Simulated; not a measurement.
# Co: trial inputs, part 2 of 2

The task: vary one input for Co at random, run each variation, and where one fails, undo its changes one group at a time.

DFT PBE, scalar-relativistic, plane waves, PAW for the reference; the trials change it, as their inputs show. The steps go on from the part before.

These settings were drawn at random to show what each does; none of the numbers is a converged property of the crystal.

The input of step 2, to which the differences refer:

```yaml
crystal:
  lattice:
    - [2.4719999032, 0.0, 0.0]
    - [-1.2359999516, 2.1408147143, 0.0]
    - [0.0, 0.0, 4.02114408]
  atoms:
    - { symbol: Co, position: [0.33333333, 0.66666667, 0.25], spin: 3.0 }
    - { symbol: Co, position: [0.66666667, 0.33333333, 0.75], spin: 3.0 }
basis:
  ecutwfc: 420
kpoints:
  mp_grid: { grid: [6, 6, 4] }
hamiltonian:
  xc: pbe
scf:
  occupations: { method: gaussian, width: 0.1 }
  lower_state_search: "off"
output:
  forces: true
  stress: true
  eigenvalues: true
  populations: true
magnetization:
  spin_polarized: true
```

**7. Trial 4**

Input file input.yaml:

```yaml
crystal:
  lattice:
    - [2.4719999032, 0.0, 0.0]
    - [-1.2359999516, 2.1408147143, 0.0]
    - [0.0, 0.0, 4.02114408]
  atoms:
    - { symbol: Co, position: [0.3333333333, 0.6666666667, 0.25], spin: 1.83 }
    - { symbol: Co, position: [0.6666666667, 0.3333333333, 0.75], spin: 1.83 }
basis:
  ecutwfc: 420
  ecutrho_ratio: 5
kpoints:
  mp_grid: { grid: [6, 6, 4] }
hamiltonian:
  xc: pbe
scf:
  occupations: { method: gaussian, width: 0.037 }
  lower_state_search: "off"
output:
  forces: true
  stress: true
  eigenvalues: true
  populations: true
magnetization:
  spin_polarized: true
```

Run with:

```console
$ dft run input.yaml --threads 1 --pin off --max-ram 1331MiB --backend cpu --events-out ev --progress --plain --runs-dir out
```

Output:

```text
Warning: RAYON_NUM_THREADS=1 ignored (pool sized by the plan → 1); use --threads N
Engine: dft, x86_64-unknown-linux-gnu
Pseudopotentials: kind: paw
Pseudopotential: Co, paw, valence charge 17, recommended cutoff 420 eV (normal), Co.paw
Functional definition: PBE
  parameter kappa = 0.804
  parameter beta = 0.06672455060314922
  exchange = pbe_x(kappa = kappa, mu = beta*pi^2/3)
  correlation = pbe_c(beta = beta)
Crystal: 2 atoms, lattice volume = 21.280 Å³
Basis set: ecut = 420 eV, 391 PW (Γ), exchange–correlation on 40×40×64 points (8 copies of the dense FFT grid, shifted against one another)
Bands: 23, of which v1, the nominal top of the filled ones, is band 17 counted from 1 (16 counted from 0)
Symmetry: 24 space group operations
Space group: P63/mmc (ITA 194), of the structure as read, at distance tolerance 2.8e-5 Å
Magnetic group: BNS 194.263 (UNI 1493), of the structure as read, at distance tolerance 2.8e-5 Å
k-points: 21 of 144
Non-local potential: Co, projectors of the file, l = 0: 3, l = 1: 2, l = 2: 3, l = 3: 1
PAW form: soft (Blöchl's): semilocal exchange-correlation on the pseudo side does not see the compensation charge
PAW one-centre angular grid: Co, 590 points (default); XC on 64 Gauss nodes
Initial density: superposition of atomic densities (chi_scale 0.1, normalization cell)
Starting moments: Σ|m| = 3.66 μB on 2 of 2 sites
Initial wavefunctions: pseudopotential atomic-orbital guess
Functional: x = pbe(κ = 0.804, μ = 0.2195149727645171), c = pbe(β = 0.06672455060314922)
iter 1 solved again at ethr=7.60e-4 eV; its pass at ethr=3.10e-3 eV (dr2=2.58e-1 eV) is discarded
SCF iter   1: F=—  HF=-10252.208808 eV  |F-HF|=—  |Δ(HF+E_count)|=         —  Δρ=4.48e-2 (↑1.93e-2 ↓4.48e-2)  dr2=2.58e-1  dr2_m=1.18e-1  M=3.192 μB ∫|m|=3.262 μB  β_m=0.30  ethr=7.60e-4  ⟨swp⟩=1.0  Hψ=4990  notcnv=0
preconditioner: auto → none  [metal: Δε(μ)=0.029 eV  Ē_g=9.608 eV  σ=0.037 eV  W_gap=0.38  n_scr=8 (ndim 8)  ℏωp=34.2 eV  f_vac=0.000  D(μ)=2.39/eV (n_scr^D=34)  sad-step TF]
SCF iter   2: F=—  HF=-10252.239326 eV  |F-HF|=—  |Δ(HF+E_count)|=   3.05e-2  Δρ=2.69e-2 (↑1.42e-2 ↓2.69e-2)  dr2=4.27e-2  dr2_m=7.35e-2  M=3.182 μB ∫|m|=3.298 μB  β_m=0.30  ethr=7.60e-4  ⟨swp⟩=2.2  Hψ=1390  notcnv=0
SCF iter   3: F=—  HF=-10252.262438 eV  |F-HF|=—  |Δ(HF+E_count)|=   2.31e-2  Δρ=1.61e-2 (↑1.44e-2 ↓1.61e-2)  dr2=3.82e-3  dr2_m=4.41e-2  M=3.170 μB ∫|m|=3.325 μB  β_m=0.30  ethr=1.26e-4  ⟨swp⟩=2.7  Hψ=1816  notcnv=0  defer=1
SCF iter   4: F=—  HF=-10252.286982 eV  |F-HF|=—  |Δ(HF+E_count)|=   2.45e-2  Δρ=1.32e-2 (↑1.32e-2 ↓1.01e-2)  dr2=1.29e-3  dr2_m=2.63e-2  M=3.160 μB ∫|m|=3.345 μB  β_m=1.00  ethr=1.12e-5  ⟨swp⟩=2.0  Hψ=1958  notcnv=0  defer=1
SCF iter   5: F=—  HF=-10252.306014 eV  |F-HF|=—  |Δ(HF+E_count)|=   1.90e-2  Δρ=4.45e-3 (↑4.45e-3 ↓1.67e-3)  dr2=1.02e-3  dr2_m=1.77e-3  M=3.128 μB ∫|m|=3.390 μB  β_m=1.00  ethr=3.80e-6  ⟨swp⟩=2.0  Hψ=1928  notcnv=0  defer=1
SCF iter   6: F=—  HF=-10252.311718 eV  |F-HF|=—  |Δ(HF+E_count)|=   5.70e-3  Δρ=2.84e-3 (↑2.84e-3 ↓2.34e-4)  dr2=9.88e-4  dr2_m=3.79e-4  M=3.127 μB ∫|m|=3.410 μB  β_m=1.00  ethr=3.01e-6  ⟨swp⟩=2.1  Hψ=1482  notcnv=0  defer=1
SCF iter   7: F=—  HF=-10252.315704 eV  |F-HF|=—  |Δ(HF+E_count)|=   3.99e-3  Δρ=1.97e-3 (↑1.97e-3 ↓2.81e-4)  dr2=4.53e-4  dr2_m=2.04e-4  M=3.135 μB ∫|m|=3.424 μB  β_m=1.00  ethr=2.90e-6  ⟨swp⟩=1.9  Hψ=1161  notcnv=0  defer=1
SCF iter   8: F=—  HF=-10252.318279 eV  |F-HF|=—  |Δ(HF+E_count)|=   2.57e-3  Δρ=1.19e-3 (↑1.19e-3 ↓5.33e-4)  dr2=7.53e-5  dr2_m=1.38e-4  M=3.144 μB ∫|m|=3.434 μB  β_m=1.00  ethr=1.33e-6  ⟨swp⟩=2.1  Hψ=1272  notcnv=0  defer=2
SCF iter   9: F=—  HF=-10252.319722 eV  |F-HF|=—  |Δ(HF+E_count)|=   1.44e-3  Δρ=1.05e-3 (↑1.05e-3 ↓4.62e-4)  dr2=4.82e-5  dr2_m=1.06e-4  M=3.153 μB ∫|m|=3.443 μB  β_m=1.00  ethr=2.21e-7  ⟨swp⟩=2.0  Hψ=1303  notcnv=0  defer=2
[... 1 line left out ...]
SCF iter  11: F=—  HF=-10252.321154 eV  |F-HF|=—  |Δ(HF+E_count)|=   5.53e-4  Δρ=5.27e-4 (↑5.23e-4 ↓5.27e-4)  dr2=3.64e-7  dr2_m=5.34e-5  M=3.167 μB ∫|m|=3.458 μB  β_m=1.00  ethr=1.30e-8  ⟨swp⟩=2.0  Hψ=1660  notcnv=0  defer=2
SCF iter  12: F=—  HF=-10252.321514 eV  |F-HF|=—  |Δ(HF+E_count)|=   3.60e-4  Δρ=4.47e-4 (↑4.19e-4 ↓4.47e-4)  dr2=7.63e-7  dr2_m=3.59e-5  M=3.172 μB ∫|m|=3.463 μB  β_m=1.00  ethr=1.07e-9  ⟨swp⟩=2.7  Hψ=1705  notcnv=0  defer=2
SCF iter  13: F=—  HF=-10252.321749 eV  |F-HF|=—  |Δ(HF+E_count)|=   2.35e-4  Δρ=4.13e-4 (↑3.02e-4 ↓4.13e-4)  dr2=3.87e-6  dr2_m=2.32e-5  M=3.176 μB ∫|m|=3.468 μB  β_m=0.30  ethr=1.07e-9  ⟨swp⟩=2.2  Hψ=1722  notcnv=0  defer=2
Mixer restart at iter 13: flushing history
spin-set hold released at iteration 13 (site moments contracting): the magnetisation degrees of freedom join the quasi-Newton model from the next iteration; the mixer history was flushed
SCF iter  14: F=—  HF=-10252.321943 eV  |F-HF|=—  |Δ(HF+E_count)|=   1.94e-4  Δρ=4.93e-4 (↑4.93e-4 ↓4.78e-4)  dr2=1.07e-6  dr2_m=4.47e-5  M=3.179 μB ∫|m|=3.471 μB  β_m=0.51  ethr=1.07e-9  ⟨swp⟩=2.2  Hψ=1712  notcnv=0  defer=2
SCF iter  15: F=—  HF=-10252.322192 eV  |F-HF|=—  |Δ(HF+E_count)|=   2.48e-4  Δρ=7.54e-4 (↑1.11e-4 ↓7.54e-4)  dr2=6.01e-5  dr2_m=3.08e-5  M=3.186 μB ∫|m|=3.480 μB  β_m=0.63  ethr=1.07e-9  ⟨swp⟩=3.2  Hψ=2170  notcnv=0  defer=2
SCF iter  16: F=—  HF=-10252.322205 eV  |F-HF|=—  |Δ(HF+E_count)|=   1.39e-5  Δρ=6.37e-4 (↑6.37e-4 ↓2.99e-4)  dr2=9.72e-5  dr2_m=5.75e-6  M=3.188 μB ∫|m|=3.483 μB  β_m=0.53  ethr=1.07e-9  ⟨swp⟩=3.2  Hψ=2401  notcnv=0  defer=2
SCF iter  17: F=—  HF=-10252.322190 eV  |F-HF|=—  |Δ(HF+E_count)|=   1.56e-5  Δρ=2.58e-4 (↑2.58e-4 ↓8.88e-5)  dr2=1.32e-5  dr2_m=1.47e-6  M=3.188 μB ∫|m|=3.483 μB  β_m=0.76  ethr=1.07e-9  ⟨swp⟩=3.1  Hψ=1971  notcnv=0  defer=2
SCF iter  18: F=—  HF=-10252.322187 eV  |F-HF|=—  |Δ(HF+E_count)|=   2.28e-6  Δρ=4.73e-5 (↑4.73e-5 ↓1.74e-5)  dr2=4.61e-7  dr2_m=4.61e-8  M=3.188 μB ∫|m|=3.483 μB  β_m=0.81  ethr=1.07e-9  ⟨swp⟩=2.1  Hψ=1679  notcnv=0  defer=2
SCF iter  19: F=-10252.322187 eV  HF=-10252.322187 eV  |F-HF|=3.82e-9  |Δ(HF+E_count)|=   7.98e-8  Δρ=4.71e-6 (↑4.71e-6 ↓1.47e-6)  dr2=4.11e-9  dr2_m=5.60e-10  M=3.188 μB ∫|m|=3.483 μB  ethr=2.94e-10  ⟨swp⟩=4.5  Hψ=3754  notcnv=0
SCF 1 converged in 19 iterations: F = -10252.322187 eV  dr2 = 4.11e-9
SCF converged after 19 iterations
Magnetization: 3.1882 μB (18.5941 up, 15.4059 down)
Absolute magnetization: 3.4840 μB (∫|ρ↑−ρ↓|, with the PAW one-centre terms)
Spin contamination: 0.0469 ħ² per cell (⟨S²⟩ above its minimum at these occupations)
Per-site moments (μB) at R_I (Å): [(1.6622480416775265, 1.017072079847606), (1.662248041677527, 1.017072079847606)]
Free energy (F): -10252.322187 eV
Harris-Foulkes:  -10252.322187 eV  (|F-HF|=3.82e-9)
Internal energy: -10252.320642 eV  (E = F + TS)
E sigma→0 (E₀):  -10252.321415 eV
Entropy (-TS):   -0.001545 eV (-0.773 meV/atom)
Fermi energy:    19.092558 eV
--- Per-component energies (eV) ---
  E_band       = -473.099521
  E_kinetic    = 908.754150
  E_local      = -5610.073653  (includes V_loc(G=0)·N_el)
  E_nonlocal   = 908.380796
  E_hartree    = 2354.295967
  E_xc         = -318.471457
  E_vxc        = -411.004011  (∫ρ·V_xc dr)
  E_paw        = -3030.653467  (= ΣΔE_a)
  E_vpaw       = -977.742507  (= ΣTr[D̂ρ^β])
  E_aug_tail   = 0.000068  (compensation charges beyond the density's cutoff)
  E_ewald      = -5464.553046
  E_smearing   = -0.001545  (= −TS)
  E_closure    = 0.000000  (closes the sum)
  Σ components = -10252.322187   (vs F -10252.322187, Δ=0.00e0)
--- Forces (eV/Å), atoms counted from 1 ---
  atom   1  Co     0.00000000     0.00000000     0.00000000
  atom   2  Co     0.00000000    -0.00000000     0.00000000
  max |Σ_I F_I| component: 9.25e-18 eV/Å
--- Stress (GPa, compression-positive) ---
        4.309103       0.000000       0.000000
       -0.000000       4.309103       0.000000
        0.000000       0.000000       3.870589
  P = ⅓ Tr σ = 4.1629 GPa (41.629 kbar)
--- Band table (eV; the first three rows and the last of 42) ---
  k-point 0 ↑: bands = ["-76.9081", "-76.8472", "-40.3340", "-40.0044", "-40.0044", "-39.9850", "-39.9547", "-39.9547", "9.9904", "13.8635", "16.4719", "16.5441", "16.5441", "16.8649", "16.8649", "17.2299", "17.2299", "18.3558", "18.3558", "18.8669", "25.5370", "41.1353", "43.7803"]
  k-point 1 ↑: bands = ["-76.8993", "-76.8562", "-40.2836", "-40.0369", "-39.9972", "-39.9972", "-39.9620", "-39.9620", "10.6153", "13.6410", "16.3201", "16.4405", "16.4405", "16.7117", "16.7117", "17.1790", "17.5526", "17.5526", "18.3064", "18.3064", "28.5448", "39.9717", "41.5036"]
  k-point 2 ↑: bands = ["-76.8778", "-76.8778", "-40.1610", "-40.1610", "-39.9796", "-39.9796", "-39.9796", "-39.9796", "12.2531", "12.2531", "16.1493", "16.1493", "16.4772", "16.4772", "16.4772", "16.4772", "18.0365", "18.0365", "18.0365", "18.0365", "34.0880", "34.0880", "41.8461"]
  k-point 20 ↓: bands = ["-74.7993", "-74.7993", "-38.2702", "-38.2702", "-38.1870", "-38.1870", "-38.0464", "-38.0464", "16.4565", "16.4565", "16.5302", "16.5302", "17.3356", "17.3356", "18.9539", "18.9539", "20.2653", "20.2653", "25.5797", "25.5797", "27.2808", "27.2808", "29.5222"]
--- Löwdin populations: 2 sites ---
  site symbol       q [e]    m [muB]
     0     Co     16.7880     1.6493
     1     Co     16.7880     1.6493
  spilling = 0.012473 (of n_electrons = 34.000000)
```

Run time: 9 s. Hardware: 1 thread of an x86-64 CPU, shared host; peak memory 0.29 GiB.

The run converges in 19 SCF iterations on 21 irreducible k-points: energy 0.03 meV per atom below the reference, pressure 4.16 GPa, no gap on the mesh, cell moment 3.19 μB.

**8. Trial 5**

Input file input.yaml:

```yaml
crystal:
  lattice:
    - [2.4719999032, 0.0, 0.0]
    - [-1.2359999516, 2.1408147143, 0.0]
    - [0.0, 0.0, 4.02114408]
  atoms:
    - { symbol: Co, position: [0.3333333333, 0.6666666667, 0.25], spin: 1.83 }
    - { symbol: Co, position: [0.6666666667, 0.3333333333, 0.75], spin: 1.83 }
basis:
  ecutwfc: 420
kpoints:
  mp_grid: { grid: [1, 5, 1], shift: [0.5, 0.5, 0.5] }
hamiltonian:
  xc: pbe
  dispersion: d3bjatm
scf:
  occupations: { method: gaussian, width: 0.1 }
  lower_state_search: "off"
output:
  forces: true
  stress: true
  eigenvalues: true
  populations: true
magnetization:
  spin_polarized: true
accuracy: medium
```

Run with:

```console
$ dft run input.yaml --threads 1 --pin off --max-ram 1331MiB --backend cpu --events-out ev --progress --plain --runs-dir out
```

Output, cut to the lines that bear on the results:

```text
Warning: crystal.symmetry: narrowed to the stabiliser of the k-point mesh — unitary ops 24 → 4; excluded 20 operations that carry a point of the 1×5×1 mesh (shift [0.5, 0.5, 0.5]) off the mesh (the run samples exactly the mesh kpoints.mp_grid names, as under crystal.symmetry.detect: [...]
Warning: RAYON_NUM_THREADS=1 ignored (pool sized by the plan → 1); use --threads N
[...]
Pseudopotentials: kind: paw
Pseudopotential: Co, paw, valence charge 17, recommended cutoff 420 eV (normal), Co.paw
Functional definition: PBE
[...]
Crystal: 2 atoms, lattice volume = 21.280 Å³
Basis set: ecut = 420 eV, 391 PW (Γ), exchange–correlation on 36×36×54 points (8 copies of the dense FFT grid, shifted against one another)
Bands: 23, of which v1, the nominal top of the filled ones, is band 17 counted from 1 (16 counted from 0)
Symmetry: 4 space group operations
k-points: 3 of 5
[...]
Starting moments: Σ|m| = 3.66 μB on 2 of 2 sites
[...]
SCF converged after 14 iterations
Magnetization: 2.0000 μB (18.0000 up, 16.0000 down)
Absolute magnetization: 3.0603 μB (∫|ρ↑−ρ↓|, with the PAW one-centre terms)
Spin contamination: 0.2253 ħ² per cell (⟨S²⟩ above its minimum at these occupations)
Per-site moments (μB) at R_I (Å): [(1.2012097252941851, 1.017072079847606), (1.201209725294185, 1.017072079847606)]
Free energy (F): -10248.358410 eV
[...]
E sigma→0 (E₀):  -10248.358410 eV
Fermi energy:    20.058576 eV
[...]
--- Forces (eV/Å), atoms counted from 1 ---
  atom   1  Co    -0.48364441     0.84261353     0.00000000
  atom   2  Co     0.48364441    -0.84261353     0.00000000
[...]
--- Stress (GPa, compression-positive) ---
       55.375178       2.412927       0.000000
        2.412917     -23.661248       0.000000
        0.000000       0.000000     -20.683971
  P = ⅓ Tr σ = 3.6767 GPa (36.767 kbar)
--- Band table (eV; the first three rows and the last of 6) ---
[... band rows left out ...]
[...]
--- Löwdin populations: 2 sites ---
  site symbol       q [e]    m [muB]
     0     Co     16.5189     1.2154
     1     Co     16.5189     1.2154
  spilling = 0.028303 (of n_electrons = 34.000000)
```

It took 4.3 s on 1 thread of an x86-64 CPU, shared host; peak memory 0.27 GiB.

The run converges in 14 SCF iterations on 3 irreducible k-points: pressure 3.68 GPa, largest force 0.972 eV/Å, gap between the k-points 1.16 eV, cell moment 2.00 μB. It warns that the mesh lowers the symmetry.

**9. The trials side by side**

What follows sums up all 2 parts.

```
trial                                                           keys drawn  first outcome        set back  last run, energy against the reference (per atom)  its CPU time
    1                the dispersion correction, the mixing, the functional      converged            none                                                n/a           5 s
    2                                         the k-points, an unknown key        refused  an unknown key                                            147 meV         2.6 s
    3                                              the wavefunction cutoff      converged            none                                           0.00 meV         5.1 s
    4                    the k-points, the occupations, the density cutoff      converged            none                                          -0.03 meV         6.2 s
    5  the dispersion correction, the k-points, the grid and accuracy keys      converged            none                                                n/a         2.5 s
```

Of the 5 drawn inputs in this table 4 converged at once. Energies (at zero smearing) are compared only where functional, U, dispersion, potentials, charge, fields and number of atoms are the reference's. The inputs are trials, many of them unsound on purpose. Their numbers show the effect of the settings and aren't properties of the material.
